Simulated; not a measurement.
# CdH2O2: turned molecular ions, part 3 of 4

This session takes CdH2O2 and sets out to relax the crystal and see how much the orientation of its molecular ions matters.

DFT PBE+D3(BJ), scalar-relativistic, plane waves, PAW. The steps go on from the part before.

**4. Variant: mp_grid.shift [0.5, 0.5, 0.5]**

input.yaml reads:

```yaml
crystal:
  lattice:
    - [3.5460080571, 0.0, 0.0]
    - [-1.7730040285, 3.0709330595, 0.0]
    - [0.0, 0.0, 4.6005333055]
  atoms:
    - { symbol: Cd, position: [0.0, 0.0, 0.0] }
    - { symbol: H, position: [0.6666666667, 0.3333333333, 0.5486384711] }
    - { symbol: H, position: [0.3333333333, 0.6666666667, 0.4513615289] }
    - { symbol: O, position: [0.6666666667, 0.3333333333, 0.7601592947] }
    - { symbol: O, position: [0.3333333333, 0.6666666667, 0.2398407053] }
basis:
  ecutwfc: 420
kpoints:
  mp_grid: { grid: [6, 6, 6], shift: [0.5, 0.5, 0.5] }
hamiltonian:
  xc: pbe
  dispersion: d3bj
scf:
  occupations: { method: gaussian, width: 0.02 }
output:
  forces: true
  eigenvalues: true
  stress: true
```

Command:

```console
> dft run input.yaml --threads 2 --pin off --max-ram 5120MiB --backend cpu --events-out ev --progress --plain --runs-dir out
```

What it wrote (excerpt; [...] marks lines left out):

```text
Warning: crystal.symmetry: narrowed to the stabiliser of the k-point mesh — unitary ops 12 → 4; excluded 8 operations that carry a point of the 6×6×6 mesh (shift [0.5, 0.5, 0.5]) off the mesh (the run samples exactly the mesh kpoints.mp_grid names, as under crystal.symmetry.detect: false, [...]
Warning: RAYON_NUM_THREADS=2 ignored (pool sized by the plan → 2); use --threads N
[...]
Pseudopotentials: kind: paw
Pseudopotential: Cd, paw, valence charge 20, recommended cutoff 420 eV (normal), Cd.paw
Pseudopotential: H, paw, valence charge 1, recommended cutoff 420 eV (normal), H.paw
[...]
  atom   3  H     -0.00000776     0.00000448    -0.00049503
  atom   4  O      0.00013703    -0.00007912     0.00129192
  atom   5  O     -0.00013703     0.00007912    -0.00129192
[...]
--- Stress (GPa, compression-positive) ---
       -0.004663       0.004070      -0.002589
        0.004070       0.000036       0.001495
       -0.002589       0.001495      -0.048374
  P = ⅓ Tr σ = -0.0177 GPa (-0.177 kbar)
--- Band table (eV; the first three rows and the last of 63) ---
  k-point 0: bands = ["-93.6813", "-54.8224", "-54.7615", "-54.7608", "-12.3634", "-11.4974", "-1.2962", "-0.4041", "-0.2940", "0.2690", "0.3023", "1.0191", "1.8621", "4.2544", "4.7282", "5.5396", "5.6527", "8.7457", "12.8316", "15.6941", "17.4618"]
[...]
```

Wall time 1.7 s (2 threads of Arm Neoverse V1, shared host); peak memory 0.34 GiB.

| run | ending | energy change | pressure (GPa) | gap (eV) | force (eV/Å) | cycles | time |
| --- | --- | --- | --- | --- | --- | --- | --- |
| step 3 | converged | 0 | 0.0 | 1.70 | 0.00 | - | 8.6 s |
| variant | converged | -0.1 meV/atom | 0.0 | 2.17 | 0.00 | 6 | 1.7 s |

Changing the k-point mesh moves the energy by -0.1 meV/atom, and the gap on the mesh goes from 1.70 to 2.17 eV. Sampling errors of the energy have no fixed sign. A gap read on a mesh depends on which points the mesh holds, and a coarse mesh shifts the density too.

**5. Case: one molecular ion turned at random**

The turn is drawn at random, with no contact under 1.9 Å.

The cell holds 1 Cd, 2 H, 2 O: a = 3.546 Å, b = 3.546 Å, c = 4.601 Å, α = 90.00°, β = 90.00°, γ = 120.00°.

**6. Quick check of gap, pressure and forces**

input.yaml reads:

```yaml
crystal:
  lattice:
    - [3.5460080571, 0.0, 0.0]
    - [-1.7730040285, 3.0709330595, 0.0]
    - [0.0, 0.0, 4.6005333055]
  atoms:
    - { symbol: Cd, position: [0.0, 0.0, 0.0] }
    - { symbol: H, position: [0.5434633086, 0.2881842885, 0.5891227075] }
    - { symbol: H, position: [0.3333333333, 0.6666666667, 0.4513615289] }
    - { symbol: O, position: [0.7898700247, 0.3784823781, 0.7196750584] }
    - { symbol: O, position: [0.3333333333, 0.6666666667, 0.2398407053] }
basis:
  ecutwfc: 420
kpoints:
  mp_grid: { grid: [6, 6, 4] }
hamiltonian:
  xc: pbe
  dispersion: d3bj
scf:
  occupations: { method: gaussian, width: 0.1 }
output:
  forces: true
  stress: true
  eigenvalues: true
```

Command:

```console
> dft run input.yaml --threads 2 --pin off --max-ram 5120MiB --backend cpu --events-out ev --progress --plain --runs-dir out
```

What it wrote (excerpt; [...] marks lines left out):

```text
[...]
SCF converged after 7 iterations
Free energy (F): -9421.541646 eV
[...]
E sigma→0 (E₀):  -9421.541646 eV
Fermi energy:    6.762749 eV
[...]
--- Forces (eV/Å), atoms counted from 1 ---
  atom   1  Cd    -0.01090854    -0.31141802     0.64376257
  atom   2  H      0.44747466     0.06216745    -0.37852755
  atom   3  H     -0.39805554    -0.14175562    -0.07292020
[...]
--- Stress (GPa, compression-positive) ---
       -2.558935      -0.257404      -1.019290
       -0.257405      -1.680751      -1.627764
       -1.019291      -1.627764       1.312791
  P = ⅓ Tr σ = -0.9756 GPa (-9.756 kbar)
--- Band table (eV; the first three rows and the last of 76) ---
  k-point 0: bands = ["-93.9476", "-55.0955", "-55.0333", "-55.0010", "-12.4183", "-11.3489", "-1.3393", "-0.6554", "-0.4992", "0.0126", "0.0767", "0.9872", "1.8903", "4.8528", "4.9524", "5.5384", "5.7656", "7.4623", "12.6783", "15.8983", "17.7124"]
[...]
```

Run time: 3.5 s. Hardware: 2 threads of Arm Neoverse V1, shared host; peak memory 0.37 GiB.

From the probe: pressure -1.0 GPa, largest force 0.92 eV/Å, gap on this mesh 1.40 eV. The gap decides the next run's mesh: 6×6×6 points and a smearing of 0.02 eV.

**7. The relaxation**

input.yaml, as its differences from that of step 6:

```diff
@@ -14,3 +14,3 @@
 kpoints:
-  mp_grid: { grid: [6, 6, 4] }
+  mp_grid: { grid: [6, 6, 6] }
 hamiltonian:
@@ -19,3 +19,3 @@
 scf:
-  occupations: { method: gaussian, width: 0.1 }
+  occupations: { method: gaussian, width: 0.02 }
 output:
@@ -24 +24,6 @@
   eigenvalues: true
+relax:
+  adjacent_minimum: "off"
+  f_tol: 0.04
+  max_steps: 70
+  cell: { stress_tol: 0.2 }
```

Command:

```console
> dft run input.yaml --threads 2 --pin off --max-ram 5120MiB --backend cpu --events-out ev --progress --plain --runs-dir out
```

What it wrote (excerpt; [...] marks lines left out):

```text
Warning: RAYON_NUM_THREADS=2 ignored (pool sized by the plan → 2); use --threads N
[...]
[... 5 set-up lines as earlier in the session ...]
[...]
Crystal: 5 atoms, lattice volume = 50.098 Å³
[...]
relax step   5: F+E_penalty+E_count = -9421.85546270 eV  Δ(F+E_penalty+E_count) = -8.399e-2 eV  max|allowed force component| = 3.050e-1 eV/Å  Δτ_max = 0.0935 Å  P = +0.566 GPa  Ω = 50.196 Å³  energy of the carried Pulay correction = -3.964e-4 eV  (10 SCF iters, accepted)
[...]
SCF iter   1: F=—  HF=-9421.908269 eV  |F-HF|=—  |Δ(HF+E_count)|=         —  Δρ=1.48e-2  dr2=6.31e-2  ethr=1.81e-4  ⟨swp⟩=1.0  Hψ=14128  notcnv=0
```

**8. The log goes on: one molecular ion turned at random, relaxed**

The log, continued:

```text
preconditioner: auto → Resta (q_TF=auto, 2.557 Å⁻¹)  ε∞=4.2  [insulator: Δε(μ)=1.679 eV  Ē_g=14.949 eV  σ=0.020 eV  W_gap=1.00  n_scr=20 (ndim 8)  ℏωp=26.7 eV  f_vac=0.083  D(μ)=0.00/eV (n_scr^D=0)  ε∞_Penn≈4.2]
SCF iter   2: F=—  HF=-9421.889726 eV  |F-HF|=—  |Δ(HF+E_count)|=   1.85e-2  Δρ=6.70e-3  dr2=1.10e-2  ethr=1.81e-4  ⟨swp⟩=2.1  Hψ=4146  notcnv=0
SCF iter   3: F=—  HF=-9421.887697 eV  |F-HF|=—  |Δ(HF+E_count)|=   2.03e-3  Δρ=2.26e-3  dr2=1.58e-3  ethr=3.23e-5  ⟨swp⟩=2.3  Hψ=4285  notcnv=0
SCF iter   4: F=—  HF=-9421.887590 eV  |F-HF|=—  |Δ(HF+E_count)|=   1.07e-4  Δρ=7.99e-4  dr2=1.96e-4  ethr=4.64e-6  ⟨swp⟩=2.2  Hψ=4257  notcnv=0
SCF iter   5: F=—  HF=-9421.887658 eV  |F-HF|=—  |Δ(HF+E_count)|=   6.87e-5  Δρ=3.12e-4  dr2=4.13e-5  ethr=5.77e-7  ⟨swp⟩=2.8  Hψ=3802  notcnv=0
SCF iter   6: F=—  HF=-9421.887655 eV  |F-HF|=—  |Δ(HF+E_count)|=   3.58e-6  Δρ=8.62e-5  dr2=3.49e-6  ethr=1.21e-7  ⟨swp⟩=2.2  Hψ=3432  notcnv=0
SCF iter   7: F=-9421.887658 eV  HF=-9421.887657 eV  |F-HF|=1.23e-7  |Δ(HF+E_count)|=   2.66e-6  Δρ=2.16e-5  dr2=1.87e-7  ethr=1.47e-9  ⟨swp⟩=6.1  Hψ=10647  notcnv=0
SCF 6 converged in 7 iterations: F = -9421.887658 eV  dr2 = 1.87e-7
relax step   6: F+E_penalty+E_count = -9421.88765759 eV  Δ(F+E_penalty+E_count) = -3.219e-2 eV  max|allowed force component| = 6.229e-1 eV/Å  Δτ_max = 0.0975 Å  P = -0.428 GPa  Ω = 50.138 Å³  energy of the carried Pulay correction = -1.623e-4 eV  (7 SCF iters, dr2 threshold 5.00e-7 eV, accepted)
Crystal: 5 atoms, lattice volume = 50.114 Å³
Basis set: ecut = 420 eV, 977 PW (Γ), exchange–correlation on 48×48×64 points (8 copies of the dense FFT grid, shifted against one another)
iter 1 solved again at ethr=1.91e-4 eV; its pass at ethr=3.10e-3 eV (dr2=6.51e-2 eV) is discarded
SCF iter   1: F=—  HF=-9421.921196 eV  |F-HF|=—  |Δ(HF+E_count)|=         —  Δρ=1.75e-2  dr2=6.55e-2  ethr=1.91e-4  ⟨swp⟩=1.0  Hψ=13721  notcnv=0
preconditioner: auto → Resta (q_TF=auto, 2.557 Å⁻¹)  ε∞=4.2  [insulator: Δε(μ)=1.706 eV  Ē_g=14.976 eV  σ=0.020 eV  W_gap=1.00  n_scr=20 (ndim 8)  ℏωp=26.7 eV  f_vac=0.075  D(μ)=0.00/eV (n_scr^D=0)  ε∞_Penn≈4.2]
SCF iter   2: F=—  HF=-9421.911612 eV  |F-HF|=—  |Δ(HF+E_count)|=   9.58e-3  Δρ=8.87e-3  dr2=1.47e-2  ethr=1.91e-4  ⟨swp⟩=2.2  Hψ=3989  notcnv=0
SCF iter   3: F=—  HF=-9421.912686 eV  |F-HF|=—  |Δ(HF+E_count)|=   1.07e-3  Δρ=1.88e-3  dr2=1.18e-3  ethr=4.33e-5  ⟨swp⟩=2.3  Hψ=4323  notcnv=0
SCF iter   4: F=—  HF=-9421.912784 eV  |F-HF|=—  |Δ(HF+E_count)|=   9.76e-5  Δρ=9.71e-4  dr2=3.60e-4  ethr=3.48e-6  ⟨swp⟩=2.1  Hψ=4470  notcnv=0
SCF iter   5: F=—  HF=-9421.912808 eV  |F-HF|=—  |Δ(HF+E_count)|=   2.43e-5  Δρ=2.64e-4  dr2=3.04e-5  ethr=1.06e-6  ⟨swp⟩=2.4  Hψ=3332  notcnv=0
SCF iter   6: F=—  HF=-9421.912823 eV  |F-HF|=—  |Δ(HF+E_count)|=   1.51e-5  Δρ=1.47e-4  dr2=8.75e-6  ethr=8.95e-8  ⟨swp⟩=2.0  Hψ=3872  notcnv=0
SCF iter   7: F=-9421.912824 eV  HF=-9421.912823 eV  |F-HF|=3.03e-7  |Δ(HF+E_count)|=   1.75e-7  Δρ=2.42e-5  dr2=2.55e-7  ethr=1.47e-9  ⟨swp⟩=3.7  Hψ=10665  notcnv=0
SCF 7 converged in 7 iterations: F = -9421.912824 eV  dr2 = 2.55e-7
relax step   7: F+E_penalty+E_count = -9421.91282380 eV  Δ(F+E_penalty+E_count) = -2.517e-2 eV  max|allowed force component| = 1.490e-2 eV/Å  Δτ_max = 0.1500 Å  P = +0.001 GPa  Ω = 50.114 Å³  energy of the carried Pulay correction = -6.488e-5 eV  (7 SCF iters, dr2 threshold 5.00e-7 eV, accepted)
Crystal: 5 atoms, lattice volume = 50.037 Å³
iter 1 solved again at ethr=2.55e-6 eV; its pass at ethr=3.10e-3 eV (dr2=8.67e-4 eV) is discarded
SCF iter   1: F=—  HF=-9421.913770 eV  |F-HF|=—  |Δ(HF+E_count)|=         —  Δρ=2.24e-3  dr2=8.63e-4  ethr=2.55e-6  ⟨swp⟩=2.0  Hψ=15062  notcnv=0
preconditioner: auto → Resta (q_TF=auto, 2.558 Å⁻¹)  ε∞=4.2  [insulator: Δε(μ)=1.694 eV  Ē_g=14.975 eV  σ=0.020 eV  W_gap=1.00  n_scr=20 (ndim 8)  ℏωp=26.8 eV  f_vac=0.076  D(μ)=0.00/eV (n_scr^D=0)  ε∞_Penn≈4.2]
SCF iter   2: F=—  HF=-9421.913754 eV  |F-HF|=—  |Δ(HF+E_count)|=   1.60e-5  Δρ=1.17e-3  dr2=2.18e-4  ethr=2.54e-6  ⟨swp⟩=2.1  Hψ=3249  notcnv=0
SCF iter   3: F=—  HF=-9421.913808 eV  |F-HF|=—  |Δ(HF+E_count)|=   5.45e-5  Δρ=1.58e-4  dr2=8.14e-6  ethr=6.41e-7  ⟨swp⟩=2.2  Hψ=3677  notcnv=0
SCF iter   4: F=—  HF=-9421.913829 eV  |F-HF|=—  |Δ(HF+E_count)|=   2.09e-5  Δρ=1.04e-4  dr2=4.28e-6  ethr=2.39e-8  ⟨swp⟩=2.0  Hψ=3920  notcnv=0
SCF iter   5: F=—  HF=-9421.913829 eV  |F-HF|=—  |Δ(HF+E_count)|=   4.80e-7  Δρ=2.28e-5  dr2=2.28e-7  ethr=1.26e-8  ⟨swp⟩=2.2  Hψ=3613  notcnv=0
SCF iter   6: F=-9421.913829 eV  HF=-9421.913829 eV  |F-HF|=6.03e-8  |Δ(HF+E_count)|=   2.54e-7  Δρ=1.57e-5  dr2=9.70e-8  ethr=5.54e-10  ⟨swp⟩=5.8  Hψ=10248  notcnv=0
SCF 8 converged in 6 iterations: F = -9421.913829 eV  dr2 = 9.70e-8
relax step   8: F+E_penalty+E_count = -9421.91382887 eV  Δ(F+E_penalty+E_count) = -1.005e-3 eV  max|allowed force component| = 4.688e-3 eV/Å  Δτ_max = 0.0205 Å  P = +0.007 GPa  Ω = 50.037 Å³  energy of the carried Pulay correction = +2.448e-4 eV  (6 SCF iters, dr2 threshold 1.88e-7 eV, accepted)
[... 1 set-up line as earlier in the session ...]
iter 1 solved again at ethr=5.32e-8 eV; its pass at ethr=3.10e-3 eV (dr2=1.81e-5 eV) is discarded
SCF iter   1: F=—  HF=-9421.913560 eV  |F-HF|=—  |Δ(HF+E_count)|=         —  Δρ=2.44e-5  dr2=1.27e-7  ethr=5.32e-8  ⟨swp⟩=3.3  Hψ=17464  notcnv=0
preconditioner: auto → Resta (q_TF=auto, 2.558 Å⁻¹)  ε∞=4.2  [insulator: Δε(μ)=1.695 eV  Ē_g=14.975 eV  σ=0.020 eV  W_gap=1.00  n_scr=20 (ndim 8)  ℏωp=26.8 eV  f_vac=0.076  D(μ)=0.00/eV (n_scr^D=0)  ε∞_Penn≈4.2]
SCF iter   2: F=—  HF=-9421.913604 eV  |F-HF|=—  |Δ(HF+E_count)|=   4.41e-5  Δρ=1.00e-5  dr2=1.71e-8  ethr=3.73e-10  ⟨swp⟩=2.0  Hψ=3922  notcnv=0
SCF iter   3: F=—  HF=-9421.913604 eV  |F-HF|=—  |Δ(HF+E_count)|=   1.65e-8  Δρ=5.36e-6  dr2=5.10e-9  ethr=5.03e-11  ⟨swp⟩=2.4  Hψ=3288  notcnv=0
SCF iter   4: F=—  HF=-9421.913604 eV  |F-HF|=—  |Δ(HF+E_count)|=   9.03e-9  Δρ=2.82e-6  dr2=1.79e-9  ethr=1.50e-11  ⟨swp⟩=2.5  Hψ=3841  notcnv=0
SCF iter   5: F=-9421.913604 eV  HF=-9421.913604 eV  |F-HF|=2.13e-10  |Δ(HF+E_count)|=   2.06e-9  Δρ=5.81e-7  dr2=1.78e-10  ethr=2.35e-12  ⟨swp⟩=4.3  Hψ=8017  notcnv=0
SCF 9 converged in 5 iterations: F = -9421.913604 eV  dr2 = 1.78e-10
relax step   9: F+E_penalty+E_count = -9421.91360408 eV  Δ(F+E_penalty+E_count) = +2.248e-4 eV  max|allowed force component| = 4.709e-3 eV/Å  Δτ_max = 0.0000 Å  P = +0.010 GPa  Ω = 50.037 Å³  stress off target by 5.15e-2 GPa  SCF on the basis re-selected at this cell (its energy is not comparable with the rows above)  (5 SCF iters)
basis re-selected at this cell: Δ(F+E_penalty+E_count) = +2.248e-4 eV, ΔP = +0.003 GPa vs the last step (what re-selecting the basis moved, of the pressure what is left beyond the Pulay correction that the steps carried, after the strain that the cell walked since its last selection, with what the two solves' SCF thresholds leave and, on support functions, any second-order correction that the steps lacked; it is no measure of the basis error at this ecutwfc). This SCF's stress stands 5.15e-2 GPa from its target on what of the cell is left free (relax.cell.stress_tol is 2.00e-1 GPa) and its largest allowed force component is 4.71e-3 eV/Å (relax.f_tol is 4.00e-2 eV/Å): within both
SCF converged after 5 iterations
Free energy (F): -9421.913604 eV
Harris-Foulkes:  -9421.913604 eV  (|F-HF|=2.13e-10)
Internal energy: -9421.913604 eV  (E = F + TS)
E sigma→0 (E₀):  -9421.913604 eV
Fermi energy:    6.890170 eV
--- Per-component energies (eV) ---
  E_band       = -523.212471
  E_kinetic    = 883.133252
  E_local      = -4529.415327  (includes V_loc(G=0)·N_el)
  E_nonlocal   = 136.078278
  E_hartree    = 2017.889071
  E_xc         = -340.835807
  E_vxc        = -431.184639  (∫ρ·V_xc dr)
  E_paw        = -4403.618187  (= ΣΔE_a)
  E_vpaw       = -617.604254  (= ΣTr[D̂ρ^β])
  E_aug_tail   = 0.002427  (compensation charges beyond the density's cutoff)
  E_ewald      = -3184.497187
  E_disp       = -0.650125  (pairwise vdW)
  E_smearing   = -0.000000  (= −TS)
  E_closure    = -0.000000  (closes the sum)
  Σ components = -9421.913604   (vs F -9421.913604, Δ=0.00e0)
--- Forces (eV/Å), atoms counted from 1 ---
  atom   1  Cd    -0.00057854    -0.00032212     0.00001078
  atom   2  H      0.00022203    -0.00060812     0.00441949
  atom   3  H      0.00161843     0.00074240    -0.00470908
  atom   4  O     -0.00136943    -0.00039536    -0.00094366
  atom   5  O      0.00010207     0.00058127     0.00122268
  max |Σ_I F_I| component: 5.43e-6 eV/Å
--- Stress (GPa, compression-positive) ---
        0.022538      -0.014637      -0.036283
       -0.014637       0.032596      -0.020273
       -0.036284      -0.020273      -0.024474
  P = ⅓ Tr σ = 0.0102 GPa (0.102 kbar)
--- Band table (eV; the first three rows and the last of 112) ---
  k-point 0: bands = ["-93.6666", "-54.8079", "-54.7460", "-54.7454", "-12.4403", "-11.4315", "-1.4830", "-0.3667", "-0.3643", "0.3369", "0.3370", "1.0821", "1.8597", "5.0060", "5.0079", "5.6691", "5.6754", "7.7377", "12.2703", "16.2427", "18.7842", "18.7954"]
  k-point 1: bands = ["-93.6666", "-54.8079", "-54.7460", "-54.7454", "-12.3834", "-11.5005", "-1.3770", "-0.3627", "-0.3606", "0.3342", "0.3344", "1.0630", "1.6373", "4.9282", "4.9310", "5.7583", "5.7604", "8.1401", "12.1962", "16.0456", "18.7715", "18.7773"]
  k-point 2: bands = ["-93.6666", "-54.8079", "-54.7460", "-54.7454", "-12.2307", "-11.6772", "-1.1214", "-0.3548", "-0.3532", "0.3291", "0.3292", "0.9688", "1.2355", "4.8050", "4.8137", "5.8964", "5.8996", "9.1556", "11.6182", "16.2105", "18.5773", "18.7593"]
  k-point 111: bands = ["-93.6664", "-54.8073", "-54.7511", "-54.7469", "-11.9152", "-11.7011", "-1.0991", "-0.1669", "0.0765", "0.2615", "0.3885", "0.5264", "1.9415", "3.7536", "3.9844", "4.3202", "5.5489", "12.0620", "13.1047", "15.1351", "15.4384", "16.4914"]
--- Relaxed structure (8 steps of the walk, 7 accepted, 1 SCFs on fresh bases) ---
  F+E_penalty+E_count = -9421.91360408 eV   max|allowed force component| = 4.709e-3 eV/Å   (the final SCF, on the basis selected at the relaxed cell)
  cell:  # Å, volume = 50.0372 Å³
    - [3.5459356332777445, 0.0008148394607995907, 0.00447989537782545]
    - [-1.7722621449158087, 3.070009179414138, 0.00013945798533579815]
    - [0.005812143559452796, 0.003564563225343534, 4.595850847273234]
  atoms:
    - { symbol: Cd, position: [0.00019412494577459682, 2.9455963295135765e-5, 7.498910863493625e-8] }
    - { symbol: H, position: [0.6677044634023551, 0.3340258157844999, 0.5481913925467201] }
    - { symbol: H, position: [0.33176358634419684, 0.6659203075832647, 0.4518096923662246] }
    - { symbol: O, position: [0.6676510621383468, 0.3338023170426337, 0.7599411157413003] }
    - { symbol: O, position: [0.33268676306932676, 0.6662221036263064, 0.24005772445664614] }
```

Run time: 62 s. Hardware: 2 threads of Arm Neoverse V1, shared host; peak memory 0.43 GiB.

The steps of the relaxation:

| step | energy from step 1 (eV/cell) | largest force component (eV/Å) | pressure (GPa) | volume (Å³) |
| --- | --- | --- | --- | --- |
| 1 | 0.0000 | 0.8360 | -0.98 | 50.10 |
| 2 | -0.1237 | 1.9846 | -2.49 | 51.12 |
| 3 | -0.2295 | 1.2213 | 0.33 | 51.03 |
| 4x | -0.1306 | 2.8026 | -2.48 | 50.32 |
| 5 | -0.3135 | 0.3050 | 0.57 | 50.20 |
| 6 | -0.3457 | 0.6229 | -0.43 | 50.14 |
| 7 | -0.3708 | 0.0149 | 0.00 | 50.11 |
| 8 | -0.3719 | 0.0047 | 0.01 | 50.04 |
| 9 | -0.3716 | 0.0047 | 0.01 | 50.04 |

Step 1 is the start. Step 9 repeats the geometry before on a plane-wave basis chosen anew for that cell, so the energy can jump there without any move; the table keeps such jumps. 1 step was tried and not accepted (marked x).

| input's cell | before | after | change |
| --- | --- | --- | --- |
| a (Å) | 3.546 | 3.546 | -0.0 % |
| b (Å) | 3.546 | 3.545 | -0.0 % |
| c (Å) | 4.601 | 4.596 | -0.1 % |
| β (°) | 90.00 | 89.86 | -0.14° |
| γ (°) | 120.00 | 119.98 | -0.02° |
| volume (Å³/atom) | 10.02 | 10.01 | -0.1 % |

The largest move, 0.43 Å, apart from the change of the cell, is shared by several atoms, H2 among them.

(Continued in part 4 of 4.)
